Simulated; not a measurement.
The system is Al3Ag.

```
Ag Al
1.0
     4.08151    0.00000    0.00000
     0.00000    4.08151    0.00000
     0.00000    0.00000    4.08151
Ag Al
1 3
Direct
  0.00000 0.00000 0.00000
  0.50000 0.50000 0.00000
  0.50000 0.00000 0.50000
  0.00000 0.50000 0.50000
```

The cell comes from a database or a generator and needn't be the stable form of this composition.

Base run:

| Quantity | Value |
| --- | --- |
| Program | unnamed code |
| Functional | PBEsol |
| Potentials or basis | all-electron LAPW, scalar-relativistic |
| Cutoff | 187 eV |
| Density cutoff | 747 eV |
| Basis error allowed | 0.001 eV/atom |
| k mesh | 7 × 7 × 7 |
| Occupations | fermi-dirac, width 0.05 eV |
| Spin | no spin polarisation |

Its results: pressure -3.2 GPa.

The run is repeated on the same cell with these changes: functional from PBEsol to LDA; basis error allowed from 0.001 eV/atom to 0.002 eV/atom. What comes out?

Pressure -5.5 GPa.

Not every run made on this cell is shown here.

Wall times with 4 atoms in the input: PBEsol single point, 6 s on 2 threads of Arm Neoverse V1; LDA band structure, 7.7 s on 2 threads of Intel Xeon Platinum 8375C (Ice Lake). This isn't a like-for-like benchmark. The hosts were shared, so the times are rough. The program was a development build.
